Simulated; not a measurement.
# W in [Xe] 4f14 5d4 6s2: an all-electron calculation

Wanted: eigenvalues, radial structure and energy terms of neutral tungsten.

Program: a radial shooting solver on a logarithmic mesh, Libxc functionals. Level of theory: Dirac Kohn-Sham, LDA (Slater exchange, Perdew-Zunger correlation), spin-unpolarised, spherical densities, finite nucleus; open shells are shared between the two j in proportion to 2j + 1. These are calculated values, not measurements, unless marked.

**What was measured.**

NIST reports: ionisation energy of W 7.86403 eV.

The runs below are set against these values where they give the same quantity.

### 1 Starting point

```
element            : tungsten (Z = 74)
charge             : 0
electrons          : 74
configuration      : [Xe] 4f14 5d4 6s2
nuclear rms radius : 5.3658 fm
```

The outer shells:

W
```
[Xe] core
4f [↑↓][↑↓][↑↓][↑↓][↑↓][↑↓][↑↓]
5d [↑ ][↑ ][↑ ][↑ ][  ]
6s [↑↓]
```

In the logs a row gives level, spin channel, occupation and eigenvalue; Etot, Ekin, Encl (electron-nucleus), Eh (Hartree) and Exc are energies, all in hartree; err is the last residual, it the number of iterations.

### 2 The calculation

Settings of this run:

```text
Z 74
configuration [Xe] 4f14 5d4 6s2 6p0 7s0 5f0 6d0
relativity Dirac
functional lda,pz
spin unpolarised
j_filling average
nucleus finite rms 5.3658 fm
c 137.035999084
```

Launch:

```bash
$ python run_ks.py task.json out
```

This one command runs every case of the session in turn.

The program printed:

```text
1s1/2   1   2.0000       -2547.22473419
2s1/2   1   2.0000        -439.42305859
2p1/2   1   2.0000        -420.45375611
2p3/2   1   4.0000        -370.79861042
3s1/2   1   2.0000        -101.17790614
3p1/2   1   2.0000         -92.68509630
3p3/2   1   4.0000         -81.95101067
3d3/2   1   4.0000         -67.55743988
3d5/2   1   6.0000         -65.22083380
4s1/2   1   2.0000         -20.84566413
4p1/2   1   2.0000         -17.32013313
4p3/2   1   4.0000         -14.82375101
4d3/2   1   4.0000          -9.01184436
4d5/2   1   6.0000          -8.55178573
4f5/2   1   6.0000          -1.27243048
4f7/2   1   8.0000          -1.19004844
5s1/2   1   2.0000          -2.90590344
5p1/2   1   2.0000          -1.85718610
5p3/2   1   4.0000          -1.49257128
5d3/2   1   1.6000          -0.18880786
5d5/2   1   2.4000          -0.16178829
6s1/2   1   2.0000          -0.21723923
6p1/2   1   0.0000          -0.06800303
6p3/2   1   0.0000          -0.04919857
7s1/2   1   0.0000          -0.00156883
5f5/2   1   0.0000           0.00027128
5f7/2   1   0.0000           0.00027128
6d3/2   1   0.0000           0.00018454
6d5/2   1   0.0000           0.00018454
Etot -16153.887469549387
Ekin 18186.35312593524
Encl -40350.67688915624
Eh 6325.9511312041495
Exc -315.5148375325369
err 9.671225573674499e-09
it 15
```

It took 0.18 s on 1 thread of Arm Neoverse V2, shared host; peak memory 0.24 GiB.

Residual by iteration: 8.1e+00, 3.1e+00, 7.1e-01, 4.5e-01, 6.3e-02, 4.8e-02, 5.5e-03, 1.6e-03, 5.9e-04, 8.1e-06, 9.6e-06, 2.9e-06, 2.7e-08, 9.7e-09, 9.7e-09.

### 3 Shells

Radial moments (bohr):

```tsv
level	occupation	energy (eV)	<r>	outermost maximum (interpolated)	90 % within	nodes
1s1/2	2	-69314	0.01836	0.0115	0.0334	0
2s1/2	2	-11957.3	0.07700	0.0659	0.120	1
2p1/2	2	-11441.1	0.06367	0.0490	0.106	0
2p3/2	4	-10089.9	0.07163	0.0558	0.116	0
3s1/2	2	-2753.2	0.2008	0.186	0.295	2
3p1/2	2	-2522.1	0.1907	0.174	0.287	1
3p3/2	4	-2230.0	0.2054	0.188	0.307	1
3d3/2	4	-1838.3	0.1797	0.147	0.280	0
3d5/2	6	-1774.7	0.1843	0.151	0.286	0
4s1/2	2	-567.24	0.4497	0.421	0.647	3
4p1/2	2	-471.30	0.4547	0.421	0.662	2
4p3/2	4	-403.37	0.4882	0.451	0.710	2
4d3/2	4	-245.22	0.5050	0.447	0.758	1
4d5/2	6	-232.71	0.5165	0.457	0.775	1
5s1/2	2	-79.074	1.067	0.963	1.54	4
5p1/2	2	-50.537	1.176	1.03	1.72	3
5p3/2	4	-40.615	1.282	1.12	1.88	3
4f5/2	6	-34.625	0.6029	0.425	0.999	0
4f7/2	8	-32.383	0.6126	0.430	1.02	0
6s1/2	2	-5.911	3.160	2.65	4.70	5
5d3/2	1.6	-5.138	2.014	1.47	3.25	2
5d5/2	2.4	-4.402	2.112	1.52	3.43	2
6p1/2	0	-1.850	4.344	3.45	6.67	4
6p3/2	0	-1.339	4.862	3.85	7.48	4
7s1/2	0	-0.043	15.89	9.54	27.9	6
```

The radial density on a logarithmic grid:

```tsv
r (bohr)	4πr²ρ (e/bohr)
0.000796	5.486
0.00129	11.48
0.00208	22.92
0.00336	42.55
0.00547	70.86
0.00884	97.45
0.0143	104.0
0.0231	93.12
0.0373	111.4
0.0603	134.4
0.0975	105.2
0.159	124.0
0.257	70.20
0.415	75.79
0.670	37.11
1.08	15.35
1.75	5.205
2.83	1.709
4.61	0.3465
```

Radial Coulomb (F) and exchange (G) integrals, eV:

```tsv
integral	shells	value
F0	5d5/2, 5d5/2	11.811
F2	5d5/2, 5d5/2	5.847
F4	5d5/2, 5d5/2	3.771
F0	5d5/2, 5d3/2	12.081
F2	5d5/2, 5d3/2	5.991
F4	5d5/2, 5d3/2	3.867
G0	5d5/2, 5d3/2	12.050
G2	5d5/2, 5d3/2	5.985
G4	5d5/2, 5d3/2	3.865
F0	5d5/2, 6s1/2	8.968
```

X-ray form factor f at sin θ/λ (1/Å): 0.05: 72.79, 0.15: 66.12, 0.25: 58.86, 0.4: 49.16, 0.6: 38.91, 1: 25.60, 1.5: 17.51.

### 4 What came out

| quantity | value |
| --- | --- |
| total energy | -16153.8875 hartree |
| exchange-correlation share of it | 1.95 % |
| −T/E | 1.1258 |
| highest occupied level | 5d5/2, -4.402 eV |
| most extended occupied level | 6s1/2, <r> = 3.16 bohr |
| radius at density 0.001 e/bohr³ | 4.79 bohr |
| maxima of the radial density | 4 |
| ionisation energy, NIST | 7.864 (exp.) eV |

What this shows: The radial density shows 4 maxima for 6 occupied principal shells; where shells overlap, one shows as a shoulder or not at all. Relativity lifts −T/E to 1.126. Minus the highest eigenvalue, 4.402 eV, is 56 % of the tabulated ionisation energy (7.864 eV); the potential of a semilocal functional falls off too fast, so its top eigenvalue is too shallow. Spin polarisation and multiplet splitting are left out. Sharing an open shell by 2j + 1 raises it above the true ground level by a part of the spin-orbit splitting, which enters the differences from NIST.
